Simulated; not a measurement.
# Co3W: convergence and cost, part 2 of 4

Aim, for Co3W: relax the cell with several choices of dispersion correction.

DFT r2SCAN, scalar-relativistic, plane waves, PAW for the base; runs at other levels say so in their headings and inputs. Earlier steps stand in the parts before. Steps at another level of theory say so in their titles or inputs.

## Step 4: Relaxing with dispersion correction D3(BJ)+ATM

The input, input.yaml:

```yaml
crystal:
  lattice:
    - [3.5668730067, 0.0, 0.0]
    - [0.0, 3.5668730067, 0.0]
    - [0.0, 0.0, 3.5668730067]
  atoms:
    - { symbol: Co, position: [0.5, 0.5, 0.0], spin: -0.53 }
    - { symbol: Co, position: [0.5, 0.0, 0.5], spin: -0.53 }
    - { symbol: Co, position: [0.0, 0.5, 0.5], spin: -0.53 }
    - { symbol: W, position: [0.0, 0.0, 0.0], spin: 0.2 }
basis:
  ecutwfc: 500
kpoints:
  mp_grid: { grid: [12, 12, 12] }
hamiltonian:
  xc: r2scan
  dispersion: d3bjatm
scf:
  occupations: { method: gaussian, width: 0.1 }
output:
  forces: true
  stress: true
  eigenvalues: true
  populations: true
magnetization:
  spin_polarized: true
relax:
  adjacent_minimum: "off"
  f_tol: 0.01
  max_steps: 60
  cell: { stress_tol: 0.05 }
```

Started as:

```sh
$ dft run input.yaml --threads 1 --pin off --max-ram 2560MiB --backend cpu --events-out ev --progress --plain --runs-dir out
```

Output:

```text
Warning: RAYON_NUM_THREADS=1 ignored (pool sized by the plan → 1); use --threads N
Engine: dft, x86_64-unknown-linux-gnu
Pseudopotentials: kind: paw
Pseudopotential: Co, paw, valence charge 17, recommended cutoff 500 eV (meta_gga), Co.paw
Pseudopotential: W, paw, valence charge 14, recommended cutoff 500 eV (meta_gga), W.paw
Functional definition: r2SCAN
  parameter k0 = 0.174
  parameter k1 = 0.065
  parameter a1 = 4.9479
  exchange = r2scan_x(k0 = k0, k1 = k1, a1 = a1)
  correlation = r2scan_c
Crystal: 4 atoms, lattice volume = 45.380 Å³
Basis set: ecut = 500 eV, 1189 PW (Γ), exchange–correlation on 108×108×108 points (64 copies of the dense FFT grid, shifted against one another)
Bands: 41, of which v1, the nominal top of the filled ones, is band 33 counted from 1 (32 counted from 0)
Symmetry: 48 space group operations
Space group: Pm-3m (ITA 221), of the structure as read, at distance tolerance 3.6e-5 Å
Magnetic group: BNS 221.92 (UNI 1594), of the structure as read, at distance tolerance 3.6e-5 Å
k-points: 84 of 1728
Non-local potential: Co, projectors of the file, l = 0: 3, l = 1: 2, l = 2: 3, l = 3: 1
Non-local potential: W, projectors of the file, l = 0: 3, l = 1: 2, l = 2: 2, l = 3: 1
PAW form: soft (Blöchl's): semilocal exchange-correlation on the pseudo side does not see the compensation charge
PAW frozen core: Co, regenerated for the run's functional (the file was generated under x = pbe(κ = 0.804, μ = 0.2195149727645171), c = pbe(β = 0.06672455060314922))
PAW frozen core: W, regenerated for the run's functional (the file was generated under x = pbe(κ = 0.804, μ = 0.2195149727645171), c = pbe(β = 0.06672455060314922))
PAW one-centre angular grid: Co, 590 points (default); XC on 160 Gauss nodes
PAW one-centre angular grid: W, 590 points (default); XC on 160 Gauss nodes
Initial density: superposition of atomic densities (chi_scale 0.1, normalization cell)
Starting moments: Σ|m| = 1.79 μB on 4 of 4 sites
Initial wavefunctions: pseudopotential atomic-orbital guess
Functional: x = r2scan, c = r2scan; τ floored in thin density (d = 2e-4 eV/Å³)
SCF iter   1: F=—  HF=-25789.724978 eV  |F-HF|=—  |Δ(HF+E_count)|=         —  Δρ=5.92e-2 (↑5.92e-2 ↓5.47e-2)  dr2=3.37e0  dr2_τ=3.19e-2  dr2_m=1.83e-2  M=-1.054 μB ∫|m|=1.659 μB  β_m=1.00  ethr=3.10e-3  ⟨swp⟩=5.6  Hψ=22095  notcnv=0
Mixer restart at iter 1: flushing history
preconditioner: auto → Kerker (q_TF=auto, 2.897 Å⁻¹)  [metal: Δε(μ)=0.011 eV  Ē_g=6.497 eV  σ=0.100 eV  W_gap=0.06  n_scr=18 (ndim 8)  ℏωp=31.7 eV  f_vac=0.000  D(μ)=2.35/eV (n_scr^D=26)]
spin=Collinear: Kerker preconditioning applied to the charge; magnetization (m = ρ↑ − ρ↓) channel mixes plain (no charge-response kernel on spin).
SCF iter   2: F=—  HF=-25788.985471 eV  |F-HF|=—  |Δ(HF+E_count)|=   7.40e-1  Δρ=2.44e-2 (↑2.44e-2 ↓2.13e-2)  dr2=9.98e-1  dr2_τ=2.38e-2  dr2_m=6.84e-3  M=-1.023 μB ∫|m|=1.764 μB  β_m=1.00  ethr=3.10e-3  ⟨swp⟩=2.3  Hψ=11605  notcnv=0  defer=245  κ⁻¹=1.0e0(r=1)
SCF iter   3: F=—  HF=-25790.151815 eV  |F-HF|=—  |Δ(HF+E_count)|=    1.17e0  Δρ=2.04e-2 (↑2.04e-2 ↓2.00e-2)  dr2=9.58e-1  dr2_τ=2.84e-3  dr2_m=1.23e-3  M=-1.005 μB ∫|m|=1.803 μB  β_m=1.00  ethr=1.53e-3  ⟨swp⟩=2.2  Hψ=8171  notcnv=0  defer=248  κ⁻¹=1.7e-2(r=2)
SCF iter   4: F=—  HF=-25791.637532 eV  |F-HF|=—  |Δ(HF+E_count)|=    1.49e0  Δρ=1.46e-2 (↑1.43e-2 ↓1.46e-2)  dr2=6.25e-1  dr2_τ=1.26e-3  dr2_m=3.68e-4  M=-0.979 μB ∫|m|=1.835 μB  β_m=1.00  ethr=1.47e-3  ⟨swp⟩=2.9  Hψ=10646  notcnv=0  defer=247  κ⁻¹=1.0e-2(r=3)
SCF iter   5: F=—  HF=-25791.944773 eV  |F-HF|=—  |Δ(HF+E_count)|=   3.07e-1  Δρ=8.41e-3 (↑8.41e-3 ↓7.91e-3)  dr2=8.82e-2  dr2_τ=2.80e-3  dr2_m=7.75e-4  M=-0.967 μB ∫|m|=1.886 μB  β_m=1.00  ethr=9.61e-4  ⟨swp⟩=3.0  Hψ=13786  notcnv=0  defer=256  κ⁻¹=1.2e-3(r=4)
SCF iter   6: F=—  HF=-25792.098881 eV  |F-HF|=—  |Δ(HF+E_count)|=         —  Δρ=4.83e-3 (↑4.12e-3 ↓4.83e-3)  dr2=1.93e-2  dr2_τ=3.36e-4  dr2_m=3.38e-4  M=-1.005 μB ∫|m|=1.901 μB  β_m=1.00  ethr=1.36e-4  ⟨swp⟩=3.2  Hψ=13489  notcnv=0  defer=256
Mixer restart at iter 6: flushing history
SCF iter   7: F=—  HF=-25792.117031 eV  |F-HF|=—  |Δ(HF+E_count)|=   1.82e-2  Δρ=5.34e-3 (↑5.34e-3 ↓4.51e-3)  dr2=2.97e-2  dr2_τ=3.43e-4  dr2_m=1.07e-4  M=-1.012 μB ∫|m|=1.913 μB  β_m=1.00  ethr=2.97e-5  ⟨swp⟩=1.0  Hψ=6888  notcnv=0  defer=256  κ⁻¹=1.0e0(r=1)
SCF iter   8: F=—  HF=-25792.090869 eV  |F-HF|=—  |Δ(HF+E_count)|=   2.62e-2  Δρ=6.82e-3 (↑6.82e-3 ↓5.76e-3)  dr2=3.95e-2  dr2_τ=4.73e-4  dr2_m=2.05e-4  M=-1.003 μB ∫|m|=1.898 μB  β_m=1.00  ethr=2.97e-5  ⟨swp⟩=2.0  Hψ=7489  notcnv=0  defer=256  κ⁻¹=5.0e-1(r=2)
SCF iter   9: F=—  HF=-25792.133659 eV  |F-HF|=—  |Δ(HF+E_count)|=   4.28e-2  Δρ=2.19e-3 (↑2.19e-3 ↓1.83e-3)  dr2=7.63e-3  dr2_τ=2.04e-5  dr2_m=3.49e-5  M=-1.021 μB ∫|m|=1.932 μB  β_m=1.00  ethr=2.97e-5  ⟨swp⟩=2.0  Hψ=13517  notcnv=0  defer=256  κ⁻¹=4.3e-3(r=3)
SCF iter  10: F=—  HF=-25792.134283 eV  |F-HF|=—  |Δ(HF+E_count)|=   6.25e-4  Δρ=1.13e-3 (↑1.13e-3 ↓8.13e-4)  dr2=1.47e-3  dr2_τ=7.66e-6  dr2_m=1.76e-5  M=-1.023 μB ∫|m|=1.940 μB  β_m=1.00  ethr=1.17e-5  ⟨swp⟩=1.5  Hψ=8146  notcnv=0  defer=252  κ⁻¹=2.2e-3(r=4)
SCF iter  11: F=—  HF=-25792.134920 eV  |F-HF|=—  |Δ(HF+E_count)|=   6.37e-4  Δρ=1.97e-4 (↑1.97e-4 ↓1.23e-4)  dr2=2.30e-5  dr2_τ=3.13e-7  dr2_m=2.03e-6  M=-1.026 μB ∫|m|=1.950 μB  β_m=1.00  ethr=2.27e-6  ⟨swp⟩=2.1  Hψ=9448  notcnv=0  defer=250  κ⁻¹=3.7e-4(r=5)
SCF iter  12: F=—  HF=-25792.134944 eV  |F-HF|=—  |Δ(HF+E_count)|=   2.43e-5  Δρ=8.61e-5 (↑8.36e-5 ↓8.61e-5)  dr2=1.05e-5  dr2_τ=5.21e-8  dr2_m=8.10e-8  M=-1.027 μB ∫|m|=1.952 μB  β_m=1.00  ethr=3.53e-8  ⟨swp⟩=2.0  Hψ=12458  notcnv=0  defer=250  κ⁻¹=5.0e-5(r=6)
SCF iter  13: F=—  HF=-25792.134954 eV  |F-HF|=—  |Δ(HF+E_count)|=   1.02e-5  Δρ=4.02e-5 (↑2.31e-5 ↓4.02e-5)  dr2=1.00e-6  dr2_τ=6.81e-8  dr2_m=8.27e-8  M=-1.027 μB ∫|m|=1.954 μB  β_m=1.00  ethr=1.61e-8  ⟨swp⟩=2.0  Hψ=12357  notcnv=0  defer=250  κ⁻¹=9.5e-6(r=7)
SCF iter  14: F=—  HF=-25792.134956 eV  |F-HF|=—  |Δ(HF+E_count)|=   1.60e-6  Δρ=2.37e-5 (↑2.37e-5 ↓2.13e-5)  dr2=6.48e-7  dr2_τ=8.41e-9  dr2_m=3.79e-9  M=-1.028 μB ∫|m|=1.954 μB  β_m=1.00  ethr=1.54e-9  ⟨swp⟩=2.0  Hψ=12361  notcnv=0  defer=250  κ⁻¹=3.0e-6(r=8)
SCF iter  15: F=—  HF=-25792.134956 eV  |F-HF|=—  |Δ(HF+E_count)|=   2.69e-7  Δρ=1.57e-5 (↑1.57e-5 ↓1.16e-5)  dr2=1.95e-7  dr2_τ=3.15e-9  dr2_m=8.82e-9  M=-1.028 μB ∫|m|=1.954 μB  β_m=1.00  ethr=9.98e-10  ⟨swp⟩=2.0  Hψ=9300  notcnv=0  defer=250  κ⁻¹=1.2e-6(r=8)
SCF iter  16: F=—  HF=-25792.134956 eV  |F-HF|=—  |Δ(HF+E_count)|=   2.94e-8  Δρ=4.98e-6 (↑4.80e-6 ↓4.98e-6)  dr2=1.72e-8  dr2_τ=5.82e-10  dr2_m=4.70e-10  M=-1.027 μB ∫|m|=1.955 μB  β_m=1.00  ethr=2.99e-10  ⟨swp⟩=2.0  Hψ=12369  notcnv=0  defer=250  κ⁻¹=1.5e-7(r=8)
SCF iter  17: F=—  HF=-25792.134956 eV  |F-HF|=—  |Δ(HF+E_count)|=   4.35e-8  Δρ=3.37e-6 (↑3.37e-6 ↓3.35e-6)  dr2=8.57e-9  dr2_τ=3.80e-10  dr2_m=3.87e-10  M=-1.027 μB ∫|m|=1.955 μB  β_m=1.00  ethr=2.65e-11  ⟨swp⟩=2.0  Hψ=9669  notcnv=0  defer=250  κ⁻¹=1.8e-7(r=8)
SCF iter  18: F=-25792.134956 eV  HF=-25792.134956 eV  |F-HF|=2.16e-8  |Δ(HF+E_count)|=   5.49e-8  Δρ=5.28e-6 (↑5.28e-6 ↓2.71e-6)  dr2=2.80e-8  dr2_τ=2.35e-10  dr2_m=1.02e-9  M=-1.028 μB ∫|m|=1.955 μB  ethr=1.32e-11  ⟨swp⟩=8.2  Hψ=26351  notcnv=0
SCF 1 converged in 18 iterations: F = -25792.134956 eV  dr2 = 2.80e-8
relax step   1: F+E_penalty+E_count = -25792.13495566 eV  Δ(F+E_penalty+E_count) = +0.000e0 eV  max|allowed force component| = 1.155e-28 eV/Å  Δτ_max = 0.0000 Å  P = -2.434 GPa  Ω = 45.380 Å³  (18 SCF iters, dr2 threshold 1.00e-7 eV, accepted)
[... 21 lines left out ...]
relax step   2: F+E_penalty+E_count = -25792.13800102 eV  Δ(F+E_penalty+E_count) = -3.045e-3 eV  max|allowed force component| = 1.946e-29 eV/Å  Δτ_max = 0.0000 Å  P = -0.273 GPa  Ω = 45.050 Å³  energy of the carried Pulay correction = +2.419e-4 eV  (13 SCF iters, dr2 threshold 4.00e-7 eV, accepted)
[... 14 lines left out ...]
relax step   3: F+E_penalty+E_count = -25792.13806614 eV  Δ(F+E_penalty+E_count) = -6.512e-5 eV  max|allowed force component| = 4.983e-29 eV/Å  Δτ_max = 0.0000 Å  P = +0.005 GPa  Ω = 45.008 Å³  energy of the carried Pulay correction = +2.724e-4 eV  (10 SCF iters, dr2 threshold 1.86e-7 eV, accepted)
[... 15 lines left out ...]
relax step   4: F+E_penalty+E_count = -25792.13778313 eV  Δ(F+E_penalty+E_count) = +2.830e-4 eV  max|allowed force component| = 5.772e-29 eV/Å  Δτ_max = 0.0000 Å  P = -0.003 GPa  Ω = 45.008 Å³  stress off target by 2.93e-3 GPa  SCF on the basis re-selected at this cell (its energy is not comparable with the rows above)  (12 SCF iters)
basis re-selected at this cell: Δ(F+E_penalty+E_count) = +2.830e-4 eV, ΔP = -0.008 GPa vs the last step (what re-selecting the basis moved, of the pressure what is left beyond the Pulay correction that the steps carried, after the strain that the cell walked since its last selection, with what the two solves' SCF thresholds leave and, on support functions, any second-order correction that the steps lacked; it is no measure of the basis error at this ecutwfc). This SCF's stress stands 2.93e-3 GPa from its target on what of the cell is left free (relax.cell.stress_tol is 5.00e-2 GPa) and its largest allowed force component is 5.77e-29 eV/Å (relax.f_tol is 1.00e-2 eV/Å): within both
SCF converged after 12 iterations
Stability not checked: this state was not tested for a lower state beside it, because the mixer in use, unlike msr1, does not test its closes by its own steps (another_mixer; see scf.mixing.algorithm and scf.lower_state_search)
Magnetization: -1.0186 μB (31.9907 up, 33.0093 down)
Absolute magnetization: 1.9251 μB (∫|ρ↑−ρ↓|, with the PAW one-centre terms)
Spin contamination: 0.0997 ħ² per cell (⟨S²⟩ above its minimum at these occupations)
Per-site moments (μB) at R_I (Å): [(-0.47595925146554063, 1.0375453225565598), (-0.4759592514655407, 1.0375453225565598), (-0.47595925146554036, 1.0375453225565598), (0.17446391634075595, 1.0375453225565598)]
Free energy (F): -25792.137783 eV
Harris-Foulkes:  -25792.137783 eV  (|F-HF|=0.00e0)
Internal energy: -25792.131500 eV  (E = F + TS)
E sigma→0 (E₀):  -25792.134642 eV
Entropy (-TS):   -0.006283 eV (-1.571 meV/atom)
Fermi energy:    21.718462 eV
--- Per-component energies (eV) ---
  E_band       = -765.384423
  E_kinetic    = 1825.695585
  E_local      = -9116.023520  (includes V_loc(G=0)·N_el)
  E_nonlocal   = 1367.005033
  E_hartree    = 3856.651643
  E_xc         = -725.854802
  E_vxc        = -955.843025  (∫ρ·V_xc dr)
  E_paw        = -13164.528006  (= ΣΔE_a)
  E_vpaw       = -1657.644818  (= ΣTr[D̂ρ^β])
  E_aug_tail   = 0.000064  (compensation charges beyond the density's cutoff)
  E_vtau       = 58.123036  (kinetic-family band-sum trace: ∫τ·v_τ [+ j·A + Jᵃ·Aᵃ] dr)
  E_ewald      = -9832.850406
  E_disp       = -0.753523  (pairwise vdW)
  E_core_change = -1.473567  (= ΣΔE_core)
  E_smearing   = -0.006283  (= −TS)
  E_closure    = 0.000000  (closes the sum)
  Σ components = -25792.137783   (vs F -25792.137783, Δ=0.00e0)
--- Forces (eV/Å), atoms counted from 1 ---
  atom   1  Co    -0.00000000     0.00000000     0.00000000
  atom   2  Co    -0.00000000     0.00000000    -0.00000000
  atom   3  Co     0.00000000     0.00000000    -0.00000000
  atom   4  W      0.00000000     0.00000000    -0.00000000
  max |Σ_I F_I| component: 9.81e-29 eV/Å
--- Stress (GPa, compression-positive) ---
       -0.002927       0.000000       0.000000
        0.000000      -0.002927      -0.000000
        0.000000      -0.000000      -0.002927
  P = ⅓ Tr σ = -0.0029 GPa (-0.029 kbar)
--- Band table (eV; the first three rows and the last of 168) ---
  k-point 0 ↑: bands = ["-76.5888", "-76.5395", "-76.5395", "-54.8610", "-38.5422", "-38.5422", "-38.5422", "-38.4675", "-38.4675", "-38.4675", "-38.2007", "-38.2007", "-38.2007", "-18.4611", "-18.4611", "-18.4611", "11.3178", "15.2516", "15.2516", "16.8208", "16.8208", "16.8208", "16.8554", "19.9749", "19.9749", "19.9749", "21.0806", "21.0806", "21.9046", "22.6496", "22.6496", "22.6496", "23.6890", "23.6890", "24.1676", "24.1676", "24.1676", "25.0207", "25.0207", "25.0207", "32.5384"]
[... 3 lines left out ...]
--- Relaxed structure (3 steps of the walk, 3 accepted, 1 SCFs on fresh bases) ---
  F+E_penalty+E_count = -25792.13778313 eV   max|allowed force component| = 5.772e-29 eV/Å   (the final SCF, on the basis selected at the relaxed cell)
  cell:  # Å, volume = 45.0085 Å³
    - [3.557116767845465, 3.009265538105056e-35, -1.6049416203226965e-35]
    - [9.429032019395843e-35, 3.557116767845465, 1.6049416203226965e-35]
    - [-1.6049416203226965e-35, 1.6049416203226965e-35, 3.557116767845465]
  atoms:
    - { symbol: Co, position: [0.5, 0.5, 8.78823438709793e-39] }
    - { symbol: Co, position: [0.5, 3.3834702400954463e-37, 0.5] }
    - { symbol: Co, position: [-1.7576468773788381e-38, 0.5, 0.5] }
    - { symbol: W, position: [-1.7576468764068925e-38, -5.0532347741581396e-37, 8.788234390167187e-39] }
--- Löwdin populations: 4 sites ---
  site symbol       q [e]    m [muB]
     0     Co     16.7626    -0.4757
     1     Co     16.7626    -0.4757
     2     Co     16.7626    -0.4757
     3      W     13.9267     0.2952
  spilling = 0.012084 (of n_electrons = 65.000000)
```

Run time: 2.7 min. Hardware: 1 thread of Intel Xeon Platinum 8488C (Sapphire Rapids), shared host; peak memory 0.74 GiB.

Step by step:

```csv
step,energy from step 1 (eV/cell),largest force component (eV/Å),pressure (GPa),volume (Å³)
1,0.0000,0.0000,-2.43,45.38
2,-0.0030,0.0000,-0.27,45.05
3,-0.0031,0.0000,0.01,45.01
4,-0.0028,0.0000,0.00,45.01
```

Step 1 is the start. Step 4 repeats the geometry before it on a plane-wave basis chosen anew for that cell, so its energy need not be comparable with the rows above.

|  | before | after | change |
| --- | --- | --- | --- |
| a (Å) | 3.567 | 3.557 | -0.3 % |
| b (Å) | 3.567 | 3.557 | -0.3 % |
| c (Å) | 3.567 | 3.557 | -0.3 % |
| volume (Å³/atom) | 11.34 | 11.25 | -0.8 % |
| shortest distance (Å) | 2.522 | 2.515 | -0.3 % |
| space group (0.01 Å) | Pm-3m | Pm-3m | same |

The run keeps the 48 symmetry operations of the start, so it could not have lowered the symmetry.

Read-out: -6448.0337 eV/atom at zero smearing, volume 11.25 Å³/atom and no gap on the mesh. Site moments in spheres: Co -0.48 (×3), W +0.17 μB; cell moment -1.02 μB.

(Continued in part 3 of 4.)
